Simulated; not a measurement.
# Sc6Te2Ru: structure and electronic properties, part 2 of 4

The task, for Sc6Te2Ru: relax cell and atoms, compute bands, density of states and charges and compare with the cell as listed.

DFT r2SCAN, scalar-relativistic, plane waves, PAW. The steps go on from the part before.

### 3 Relaxing cell and atoms

input.yaml

```yaml
crystal:
  lattice:
    - [7.7434705648, 0.0, 0.0]
    - [-3.8717352824, 6.7060422226, 0.0]
    - [0.0, 0.0, 3.8513433]
  atoms:
    - { symbol: Sc, position: [0.23753772, 0.0, 0.5] }
    - { symbol: Sc, position: [0.0, 0.23753772, 0.5] }
    - { symbol: Sc, position: [0.76246228, 0.76246228, 0.5] }
    - { symbol: Sc, position: [0.61307336, 0.0, 0.0] }
    - { symbol: Sc, position: [0.0, 0.61307336, 0.0] }
    - { symbol: Sc, position: [0.38692664, 0.38692664, 0.0] }
    - { symbol: Te, position: [0.33333333, 0.66666667, 0.5] }
    - { symbol: Te, position: [0.66666667, 0.33333333, 0.5] }
    - { symbol: Ru, position: [0.0, 0.0, 0.0] }
basis:
  ecutwfc: 500
kpoints:
  mp_grid: { grid: [6, 6, 10] }
hamiltonian:
  xc: r2scan
scf:
  occupations: { method: gaussian, width: 0.1 }
output:
  forces: true
  stress: true
  eigenvalues: true
relax:
  adjacent_minimum: "off"
  f_tol: 0.005
  max_steps: 80
  cell: { stress_tol: 0.05 }
```

On the command line:

```console
dft run input.yaml --threads 2 --pin off --max-ram 5120MiB --backend cpu --events-out ev --progress --plain --runs-dir out
```

The log of the run:

```text
Warning: RAYON_NUM_THREADS=2 ignored (pool sized by the plan → 2); use --threads N
Engine: dft, x86_64-unknown-linux-gnu
Pseudopotentials: kind: paw
Pseudopotential: Sc, paw, valence charge 11, recommended cutoff 500 eV (meta_gga), Sc.paw
Pseudopotential: Te, paw, valence charge 16, recommended cutoff 500 eV (meta_gga), Te.paw
Pseudopotential: Ru, paw, valence charge 16, recommended cutoff 500 eV (meta_gga), Ru.paw
Functional definition: r2SCAN
  parameter k0 = 0.174
  parameter k1 = 0.065
  parameter a1 = 4.9479
  exchange = r2scan_x(k0 = k0, k1 = k1, a1 = a1)
  correlation = r2scan_c
Crystal: 9 atoms, lattice volume = 199.993 Å³
Basis set: ecut = 500 eV, 5025 PW (Γ), exchange–correlation on 240×240×120 points (64 copies of the dense FFT grid, shifted against one another)
Bands: 69, of which v1, the nominal top of the filled ones, is band 57 counted from 1 (56 counted from 0)
Symmetry: 12 space group operations
Space group: P-62m (ITA 189), of the structure as read, at distance tolerance 5.8e-5 Å
k-points: 42 of 360 (time reversal used)
Non-local potential: Sc, projectors of the file, l = 0: 3, l = 1: 2, l = 2: 3, l = 3: 1
Non-local potential: Te, projectors of the file, l = 0: 2, l = 1: 2, l = 2: 2, l = 3: 2
Non-local potential: Ru, projectors of the file, l = 0: 3, l = 1: 2, l = 2: 2, l = 3: 1
PAW form: soft (Blöchl's): semilocal exchange-correlation on the pseudo side does not see the compensation charge
PAW frozen core: Sc, regenerated for the run's functional (the file was generated under x = pbe(κ = 0.804, μ = 0.2195149727645171), c = pbe(β = 0.06672455060314922))
PAW frozen core: Te, regenerated for the run's functional (the file was generated under x = pbe(κ = 0.804, μ = 0.2195149727645171), c = pbe(β = 0.06672455060314922))
PAW frozen core: Ru, regenerated for the run's functional (the file was generated under x = pbe(κ = 0.804, μ = 0.2195149727645171), c = pbe(β = 0.06672455060314922))
PAW one-centre angular grid: Sc, 590 points (default); XC on 160 Gauss nodes
PAW one-centre angular grid: Te, 590 points (default); XC on 160 Gauss nodes
PAW one-centre angular grid: Ru, 590 points (default); XC on 160 Gauss nodes
Initial density: superposition of atomic densities (neutral atoms: chi_scale 0, normalization atom), corrected by the library's trained network
Initial wavefunctions: pseudopotential atomic-orbital guess
Functional: x = r2scan, c = r2scan; τ floored in thin density (d = 2e-4 eV/Å³)
SCF iter   1: F=—  HF=-32731.044015 eV  |F-HF|=—  |Δ(HF+E_count)|=         —  Δρ=1.47e-2  dr2=9.01e-1  dr2_τ=5.30e-2  ethr=1.77e-3  ⟨swp⟩=7.3  Hψ=11381  notcnv=0
preconditioner: auto → Kerker (q_TF=auto, 2.484 Å⁻¹)  [metal: Δε(μ)=0.003 eV  Ē_g=5.327 eV  σ=0.100 eV  W_gap=0.01  n_scr=56 (ndim 8)  ℏωp=16.2 eV  f_vac=0.000  D(μ)=8.44/eV (n_scr^D=68)]
SCF iter   2: F=—  HF=-32731.180731 eV  |F-HF|=—  |Δ(HF+E_count)|=   1.37e-1  Δρ=9.73e-3  dr2=2.64e-1  dr2_τ=5.77e-2  ethr=7.91e-4  ⟨swp⟩=2.9  Hψ=4298  notcnv=0  defer=188
SCF iter   3: F=—  HF=-32731.167213 eV  |F-HF|=—  |Δ(HF+E_count)|=   1.35e-2  Δρ=3.71e-3  dr2=4.65e-2  dr2_τ=2.06e-3  ethr=2.32e-4  ⟨swp⟩=2.0  Hψ=3290  notcnv=0  defer=188
SCF iter   4: F=—  HF=-32731.164676 eV  |F-HF|=—  |Δ(HF+E_count)|=   2.54e-3  Δρ=1.35e-3  dr2=4.41e-3  dr2_τ=3.33e-4  ethr=4.08e-5  ⟨swp⟩=2.0  Hψ=3224  notcnv=0  defer=188
SCF iter   5: F=—  HF=-32731.165851 eV  |F-HF|=—  |Δ(HF+E_count)|=   1.17e-3  Δρ=5.15e-4  dr2=8.37e-4  dr2_τ=4.96e-5  ethr=3.87e-6  ⟨swp⟩=2.0  Hψ=5118  notcnv=0  defer=188
SCF iter   6: F=—  HF=-32731.166007 eV  |F-HF|=—  |Δ(HF+E_count)|=   1.56e-4  Δρ=1.77e-4  dr2=1.15e-4  dr2_τ=2.94e-6  ethr=7.34e-7  ⟨swp⟩=2.0  Hψ=3412  notcnv=0  defer=188
SCF iter   7: F=—  HF=-32731.166049 eV  |F-HF|=—  |Δ(HF+E_count)|=   4.20e-5  Δρ=7.91e-5  dr2=2.58e-5  dr2_τ=1.03e-6  ethr=1.01e-7  ⟨swp⟩=2.0  Hψ=3549  notcnv=0  defer=188
SCF iter   8: F=—  HF=-32731.165802 eV  |F-HF|=—  |Δ(HF+E_count)|=   2.47e-4  Δρ=1.77e-5  dr2=9.84e-7  dr2_τ=3.15e-8  ethr=2.26e-8  ⟨swp⟩=2.0  Hψ=3339  notcnv=0  defer=188
SCF iter   9: F=-32731.165802 eV  HF=-32731.165802 eV  |F-HF|=2.80e-9  |Δ(HF+E_count)|=   4.01e-7  Δρ=3.88e-6  dr2=5.28e-8  dr2_τ=7.76e-10  ethr=8.77e-11  ⟨swp⟩=11.7  Hψ=15768  notcnv=0
SCF 1 converged in 9 iterations: F = -32731.165802 eV  dr2 = 5.28e-8
relax step   1: F+E_penalty+E_count = -32731.16580243 eV  Δ(F+E_penalty+E_count) = +0.000e0 eV  max|allowed force component| = 9.497e-3 eV/Å  Δτ_max = 0.0000 Å  P = -0.450 GPa  Ω = 199.993 Å³  (9 SCF iters, dr2 threshold 1.00e-7 eV, accepted)
Crystal: 9 atoms, lattice volume = 197.901 Å³
Basis set: ecut = 500 eV, 4963 PW (Γ), exchange–correlation on 240×240×120 points (64 copies of the dense FFT grid, shifted against one another)
Initial density: handed on by an earlier stage of this run
Initial wavefunctions: those handed on with the density
iter 1 solved again at ethr=6.16e-6 eV; its pass at ethr=3.10e-3 eV (dr2=7.02e-3 eV) is discarded
SCF iter   1: F=—  HF=-32731.154019 eV  |F-HF|=—  |Δ(HF+E_count)|=         —  Δρ=1.25e-3  dr2=6.91e-3  dr2_τ=9.62e-3  ethr=6.16e-6  ⟨swp⟩=2.0  Hψ=15583  notcnv=0
preconditioner: auto → Kerker (q_TF=auto, 2.489 Å⁻¹)  [metal: Δε(μ)=0.020 eV  Ē_g=5.192 eV  σ=0.100 eV  W_gap=0.11  n_scr=56 (ndim 8)  ℏωp=16.3 eV  f_vac=0.000  D(μ)=8.30/eV (n_scr^D=68)]
SCF iter   2: F=—  HF=-32731.167988 eV  |F-HF|=—  |Δ(HF+E_count)|=   1.40e-2  Δρ=9.85e-4  dr2=3.83e-3  dr2_τ=6.04e-4  ethr=6.06e-6  ⟨swp⟩=2.0  Hψ=5010  notcnv=0
SCF iter   3: F=—  HF=-32731.167739 eV  |F-HF|=—  |Δ(HF+E_count)|=   2.49e-4  Δρ=2.77e-4  dr2=3.75e-4  dr2_τ=3.10e-6  ethr=3.36e-6  ⟨swp⟩=2.0  Hψ=3235  notcnv=0
SCF iter   4: F=—  HF=-32731.167416 eV  |F-HF|=—  |Δ(HF+E_count)|=   3.23e-4  Δρ=9.37e-5  dr2=2.58e-5  dr2_τ=1.54e-6  ethr=3.29e-7  ⟨swp⟩=2.0  Hψ=3697  notcnv=0
SCF iter   5: F=—  HF=-32731.167414 eV  |F-HF|=—  |Δ(HF+E_count)|=   2.60e-6  Δρ=3.90e-5  dr2=6.27e-6  dr2_τ=2.72e-7  ethr=2.26e-8  ⟨swp⟩=2.0  Hψ=3649  notcnv=0
SCF iter   6: F=—  HF=-32731.167414 eV  |F-HF|=—  |Δ(HF+E_count)|=   1.24e-7  Δρ=1.72e-5  dr2=9.92e-7  dr2_τ=5.21e-8  ethr=5.50e-9  ⟨swp⟩=2.0  Hψ=3701  notcnv=0
SCF iter   7: F=-32731.167414 eV  HF=-32731.167414 eV  |F-HF|=1.42e-7  |Δ(HF+E_count)|=   1.34e-8  Δρ=8.04e-6  dr2=2.37e-7  dr2_τ=1.40e-8  ethr=6.27e-10  ⟨swp⟩=7.3  Hψ=11629  notcnv=0
SCF 2 converged in 7 iterations: F = -32731.167414 eV  dr2 = 2.37e-7
relax step   2: F+E_penalty+E_count = -32731.16741365 eV  Δ(F+E_penalty+E_count) = -1.611e-3 eV  max|allowed force component| = 1.866e-2 eV/Å  Δτ_max = 0.0039 Å  P = +0.377 GPa  Ω = 197.901 Å³  energy of the carried Pulay correction = +9.956e-4 eV  (7 SCF iters, dr2 threshold 7.15e-7 eV, accepted)
Crystal: 9 atoms, lattice volume = 198.831 Å³
Basis set: ecut = 500 eV, 5023 PW (Γ), exchange–correlation on 240×240×120 points (64 copies of the dense FFT grid, shifted against one another)
iter 1 solved again at ethr=1.10e-6 eV; its pass at ethr=3.10e-3 eV (dr2=1.26e-3 eV) is discarded
SCF iter   1: F=—  HF=-32731.165579 eV  |F-HF|=—  |Δ(HF+E_count)|=         —  Δρ=5.51e-4  dr2=1.27e-3  dr2_τ=2.12e-3  ethr=1.10e-6  ⟨swp⟩=2.0  Hψ=13746  notcnv=0
preconditioner: auto → Kerker (q_TF=auto, 2.487 Å⁻¹)  [metal: Δε(μ)=0.017 eV  Ē_g=5.193 eV  σ=0.100 eV  W_gap=0.09  n_scr=56 (ndim 8)  ℏωp=16.2 eV  f_vac=0.000  D(μ)=8.41/eV (n_scr^D=68)]
SCF iter   2: F=—  HF=-32731.168395 eV  |F-HF|=—  |Δ(HF+E_count)|=   2.82e-3  Δρ=4.35e-4  dr2=8.29e-4  dr2_τ=1.14e-4  ethr=1.10e-6  ⟨swp⟩=2.0  Hψ=5045  notcnv=0
SCF iter   3: F=—  HF=-32731.168343 eV  |F-HF|=—  |Δ(HF+E_count)|=   5.12e-5  Δρ=1.30e-4  dr2=9.87e-5  dr2_τ=6.15e-7  ethr=7.27e-7  ⟨swp⟩=2.0  Hψ=3221  notcnv=0
SCF iter   4: F=—  HF=-32731.168081 eV  |F-HF|=—  |Δ(HF+E_count)|=   2.63e-4  Δρ=4.72e-5  dr2=6.31e-6  dr2_τ=3.07e-7  ethr=8.65e-8  ⟨swp⟩=2.0  Hψ=3696  notcnv=0
SCF iter   5: F=—  HF=-32731.168080 eV  |F-HF|=—  |Δ(HF+E_count)|=   6.29e-7  Δρ=1.78e-5  dr2=1.66e-6  dr2_τ=6.85e-8  ethr=5.53e-9  ⟨swp⟩=2.0  Hψ=3653  notcnv=0
SCF iter   6: F=-32731.168080 eV  HF=-32731.168080 eV  |F-HF|=8.89e-8  |Δ(HF+E_count)|=   5.98e-8  Δρ=7.26e-6  dr2=1.86e-7  dr2_τ=8.05e-9  ethr=3.35e-10  ⟨swp⟩=4.9  Hψ=12822  notcnv=0
SCF 3 converged in 6 iterations: F = -32731.168080 eV  dr2 = 1.86e-7
relax step   3: F+E_penalty+E_count = -32731.16808021 eV  Δ(F+E_penalty+E_count) = -6.666e-4 eV  max|allowed force component| = 3.170e-3 eV/Å  Δτ_max = 0.0018 Å  P = -0.004 GPa  Ω = 198.831 Å³  energy of the carried Pulay correction = +5.515e-4 eV  (6 SCF iters, dr2 threshold 3.82e-7 eV, accepted)
Initial wavefunctions: pseudopotential atomic-orbital guess (no wavefunctions were taken with the density)
iter 1 solved again at ethr=8.57e-7 eV; its pass at ethr=3.10e-3 eV (dr2=9.77e-4 eV) is discarded
SCF iter   1: F=—  HF=-32731.167783 eV  |F-HF|=—  |Δ(HF+E_count)|=         —  Δρ=1.59e-5  dr2=2.28e-7  dr2_τ=5.26e-7  ethr=8.57e-7  ⟨swp⟩=3.5  Hψ=18239  notcnv=0
eigensolver tolerance schedule: the retry pair's looser diagonalisation over-reported the residual by 4279.18 of it (diagonalisation noise at an unbounded share of the residual, at the tolerance the schedule requests for it); recorded, not acted on — ethr = c·dr2/N_el stays at c = 1.0e-1
preconditioner: auto → Kerker (q_TF=auto, 2.487 Å⁻¹)  [metal: Δε(μ)=0.016 eV  Ē_g=5.188 eV  σ=0.100 eV  W_gap=0.09  n_scr=56 (ndim 8)  ℏωp=16.2 eV  f_vac=0.000  D(μ)=8.42/eV (n_scr^D=68)]
SCF iter   2: F=—  HF=-32731.167544 eV  |F-HF|=—  |Δ(HF+E_count)|=   2.39e-4  Δρ=9.10e-6  dr2=8.77e-8  dr2_τ=2.92e-8  ethr=2.00e-10  ⟨swp⟩=3.1  Hψ=7063  notcnv=0
SCF iter   3: F=—  HF=-32731.167544 eV  |F-HF|=—  |Δ(HF+E_count)|=   2.82e-8  Δρ=5.09e-6  dr2=5.99e-8  dr2_τ=7.86e-9  ethr=7.69e-11  ⟨swp⟩=2.0  Hψ=3373  notcnv=0
SCF iter   4: F=—  HF=-32731.167544 eV  |F-HF|=—  |Δ(HF+E_count)|=   1.06e-8  Δρ=1.66e-6  dr2=9.16e-9  dr2_τ=1.01e-9  ethr=5.26e-11  ⟨swp⟩=2.0  Hψ=3393  notcnv=0
SCF iter   5: F=—  HF=-32731.167544 eV  |F-HF|=—  |Δ(HF+E_count)|=  3.71e-10  Δρ=1.00e-6  dr2=1.49e-9  dr2_τ=2.83e-10  ethr=8.03e-12  ⟨swp⟩=2.0  Hψ=3515  notcnv=0
SCF iter   6: F=—  HF=-32731.167544 eV  |F-HF|=—  |Δ(HF+E_count)|=  5.24e-10  Δρ=2.72e-7  dr2=1.70e-10  dr2_τ=3.66e-11  ethr=1.31e-12  ⟨swp⟩=2.0  Hψ=4266  notcnv=0
SCF iter   7: F=-32731.167544 eV  HF=-32731.167544 eV  |F-HF|=3.64e-12  |Δ(HF+E_count)|=  7.28e-12  Δρ=8.07e-8  dr2=1.41e-11  dr2_τ=9.53e-13  ethr=1.00e-12  ⟨swp⟩=6.4  Hψ=10073  notcnv=0
SCF 4 converged in 7 iterations: F = -32731.167544 eV  dr2 = 1.41e-11
relax step   4: F+E_penalty+E_count = -32731.16754430 eV  Δ(F+E_penalty+E_count) = +5.359e-4 eV  max|allowed force component| = 3.071e-3 eV/Å  Δτ_max = 0.0000 Å  P = -0.005 GPa  Ω = 198.831 Å³  stress off target by 9.63e-3 GPa  SCF on the basis re-selected at this cell (its energy is not comparable with the rows above)  (7 SCF iters)
basis re-selected at this cell: Δ(F+E_penalty+E_count) = +5.359e-4 eV, ΔP = -0.001 GPa vs the last step (what re-selecting the basis moved, of the pressure what is left beyond the Pulay correction that the steps carried, after the strain that the cell walked since its last selection, with what the two solves' SCF thresholds leave and, on support functions, any second-order correction that the steps lacked; it is no measure of the basis error at this ecutwfc). This SCF's stress stands 9.63e-3 GPa from its target on what of the cell is left free (relax.cell.stress_tol is 5.00e-2 GPa) and its largest allowed force component is 3.07e-3 eV/Å (relax.f_tol is 5.00e-3 eV/Å): within both
SCF converged after 7 iterations
Free energy (F): -32731.167544 eV
Harris-Foulkes:  -32731.167544 eV  (|F-HF|=3.64e-12)
Internal energy: -32731.125457 eV  (E = F + TS)
E sigma→0 (E₀):  -32731.146501 eV
Entropy (-TS):   -0.042087 eV (-4.676 meV/atom)
Fermi energy:    12.456645 eV
--- Per-component energies (eV) ---
  E_band       = -1596.009833
  E_kinetic    = 2451.595197
  E_local      = -8902.101705  (includes V_loc(G=0)·N_el)
  E_nonlocal   = 216.294423
  E_hartree    = 3822.623272
  E_xc         = -1021.831177
  E_vxc        = -1348.962824  (∫ρ·V_xc dr)
  E_paw        = -18639.924870  (= ΣΔE_a)
  E_vpaw       = -1747.073212  (= ΣTr[D̂ρ^β])
  E_aug_tail   = 0.000060  (compensation charges beyond the density's cutoff)
  E_vtau       = 88.991637  (kinetic-family band-sum trace: ∫τ·v_τ [+ j·A + Jᵃ·Aᵃ] dr)
  E_ewald      = -10656.608460
  E_core_change = -1.172196  (= ΣΔE_core)
  E_smearing   = -0.042087  (= −TS)
  E_closure    = 0.000000  (closes the sum)
  Σ components = -32731.167544   (vs F -32731.167544, Δ=0.00e0)
--- Forces (eV/Å), atoms counted from 1 ---
  atom   1  Sc    -0.00149053     0.00000000     0.00000000
  atom   2  Sc     0.00074526    -0.00129083     0.00000000
  atom   3  Sc     0.00074526     0.00129083    -0.00000000
  atom   4  Sc    -0.00307116     0.00000000     0.00000000
  atom   5  Sc     0.00153558    -0.00265970     0.00000000
  atom   6  Sc     0.00153558     0.00265970     0.00000000
  atom   7  Te     0.00000000    -0.00000000    -0.00000000
  atom   8  Te     0.00000000     0.00000000     0.00000000
  atom   9  Ru    -0.00000000    -0.00000000     0.00000000
  max |Σ_I F_I| component: 3.98e-17 eV/Å
--- Stress (GPa, compression-positive) ---
       -0.002844       0.000000       0.000000
        0.000000      -0.002844       0.000000
        0.000000       0.000000      -0.009626
  P = ⅓ Tr σ = -0.0051 GPa (-0.051 kbar)
--- Band table (eV; the first three rows and the last of 42) ---
  k-point 0: bands = ["-61.8234", "-39.6329", "-39.6304", "-39.6304", "-39.1192", "-39.1020", "-39.1020", "-31.1707", "-31.0545", "-31.0545", "-26.2602", "-26.2602", "-26.2593", "-26.2593", "-26.2413", "-26.2413", "-26.2408", "-26.2408", "-26.2349", "-26.2346", "-17.3825", "-17.3453", "-17.3453", "-17.2960", "-17.2826", "-17.2826", "-17.2285", "-17.2285", "-17.2230", "-16.9178", "-16.8426", "-16.8426", "-16.7555", "-16.7271", "-16.7271", "-16.7031", "-16.7031", "-16.6953", "-1.0023", "-0.4774", "6.5732", "6.5732", "7.7004", "7.7004", "7.9724", "9.0593", "9.6855", "9.9691", "9.9691", "10.1222", "10.1222", "10.1635", "10.7067", "10.7067", "11.3410", "12.7070", "12.7070", "13.3957", "13.3957", "13.5125", "13.6695", "13.7794", "13.7794", "13.8368", "13.8368", "14.0758", "14.1578", "14.1578", "14.6112"]
  k-point 1: bands = ["-61.8233", "-39.6325", "-39.6301", "-39.6301", "-39.1196", "-39.1016", "-39.1016", "-31.1713", "-31.0549", "-31.0549", "-26.2602", "-26.2602", "-26.2593", "-26.2593", "-26.2414", "-26.2414", "-26.2411", "-26.2411", "-26.2341", "-26.2338", "-17.3802", "-17.3451", "-17.3451", "-17.3004", "-17.2901", "-17.2901", "-17.2265", "-17.2265", "-17.2213", "-16.9164", "-16.8415", "-16.8415", "-16.7566", "-16.7282", "-16.7282", "-16.7042", "-16.7042", "-16.7015", "-0.9375", "-0.4375", "6.6502", "6.6502", "7.7337", "7.7337", "8.0764", "9.0028", "9.3571", "9.7020", "9.9646", "9.9646", "10.0432", "10.0432", "10.9008", "10.9008", "11.5476", "12.5741", "12.5741", "13.3484", "13.3484", "13.4389", "13.5066", "13.5066", "13.7048", "13.9740", "14.0951", "14.0951", "14.2064", "14.2064", "14.6370"]
  k-point 2: bands = ["-61.8231", "-39.6315", "-39.6294", "-39.6294", "-39.1206", "-39.1005", "-39.1005", "-31.1729", "-31.0561", "-31.0561", "-26.2602", "-26.2602", "-26.2593", "-26.2593", "-26.2419", "-26.2419", "-26.2417", "-26.2417", "-26.2321", "-26.2318", "-17.3741", "-17.3447", "-17.3447", "-17.3115", "-17.3088", "-17.3088", "-17.2218", "-17.2218", "-17.2173", "-16.9129", "-16.8390", "-16.8390", "-16.7597", "-16.7311", "-16.7311", "-16.7176", "-16.7071", "-16.7071", "-0.7575", "-0.3279", "6.8613", "6.8613", "7.8275", "7.8275", "8.0274", "8.6118", "8.6224", "9.6241", "9.8799", "9.8799", "10.0086", "10.0086", "11.3258", "11.3258", "11.7279", "12.3156", "12.3156", "13.0757", "13.0757", "13.2529", "13.3047", "13.3047", "13.6154", "13.7658", "14.0498", "14.0498", "14.5360", "14.5360", "14.8862"]
  k-point 41: bands = ["-61.8227", "-39.6283", "-39.6283", "-39.6276", "-39.1232", "-39.0978", "-39.0978", "-31.1770", "-31.0589", "-31.0589", "-26.2601", "-26.2597", "-26.2597", "-26.2592", "-26.2435", "-26.2431", "-26.2431", "-26.2428", "-26.2266", "-26.2266", "-17.3566", "-17.3566", "-17.3532", "-17.3532", "-17.3350", "-17.3342", "-17.2314", "-17.2023", "-17.2023", "-16.8980", "-16.8435", "-16.8435", "-16.7655", "-16.7394", "-16.7340", "-16.7340", "-16.7233", "-16.7233", "-0.0917", "-0.0917", "6.5554", "6.5554", "7.2213", "7.8120", "7.8120", "8.3657", "9.7429", "9.7729", "9.7729", "10.1791", "10.1791", "10.7653", "10.8993", "11.5597", "11.5597", "11.9900", "12.3325", "12.4954", "12.5259", "12.5259", "12.9346", "12.9346", "13.8671", "13.8671", "14.4522", "14.4522", "14.6247", "14.9449", "14.9449"]
--- Relaxed structure (3 steps of the walk, 3 accepted, 1 SCFs on fresh bases) ---
  F+E_penalty+E_count = -32731.16754430 eV   max|allowed force component| = 3.071e-3 eV/Å   (the final SCF, on the basis selected at the relaxed cell)
  cell:  # Å, volume = 198.8311 Å³
    - [7.733640065519997, 0.0, 0.0]
    - [-3.8668200327599984, 6.6975287604654685, 0.0]
    - [0.0, 0.0, 3.838713269808337]
  atoms:
    - { symbol: Sc, position: [0.2378120444609028, -4.490983804433661e-22, 0.5] }
    - { symbol: Sc, position: [-1.3877787807814457e-17, 0.23781204446090276, 0.5] }
    - { symbol: Sc, position: [0.7621879555390971, 0.7621879555390971, 0.5] }
    - { symbol: Sc, position: [0.6129579673081361, -4.490983804433661e-22, 0.0] }
    - { symbol: Sc, position: [-1.1102230246251565e-16, 0.6129579673081359, 0.0] }
    - { symbol: Sc, position: [0.3870420326918639, 0.3870420326918639, 0.0] }
    - { symbol: Te, position: [0.33333333333333326, 0.6666666666666665, 0.5] }
    - { symbol: Te, position: [0.6666666666666665, 0.33333333333333326, 0.5] }
    - { symbol: Ru, position: [1.9027515819767913e-20, -4.490983804434044e-22, 0.0] }
```

It took 7.5 min on 2 threads of Intel Xeon at 2.50GHz (Skylake/Cascade Lake), shared host; peak memory 1.2 GiB.

The steps of the relaxation:

```csv
step,energy from step 1 (eV/cell),largest force component (eV/Å),pressure (GPa),volume (Å³)
1,0.0000,0.0095,-0.45,199.99
2,-0.0016,0.0187,0.38,197.90
3,-0.0023,0.0032,0.00,198.83
4,-0.0017,0.0031,-0.01,198.83
```

Step 1 is the start. Step 4 repeats the geometry before it on a plane-wave basis chosen anew for that cell, so its energy need not be comparable with the rows above.

|  | before | after | change |
| --- | --- | --- | --- |
| a (Å) | 7.743 | 7.734 | -0.1 % |
| b (Å) | 7.743 | 7.734 | -0.1 % |
| c (Å) | 3.851 | 3.839 | -0.3 % |
| volume (Å³/atom) | 22.22 | 22.09 | -0.6 % |
| shortest distance (Å) | 2.663 | 2.658 | -0.2 % |
| space group (0.01 Å) | P-62m | P-62m | same |

Forces and stress were held to the start's 12 operations: a distortion of lower symmetry was not tested.

(Continued in part 3 of 4.)
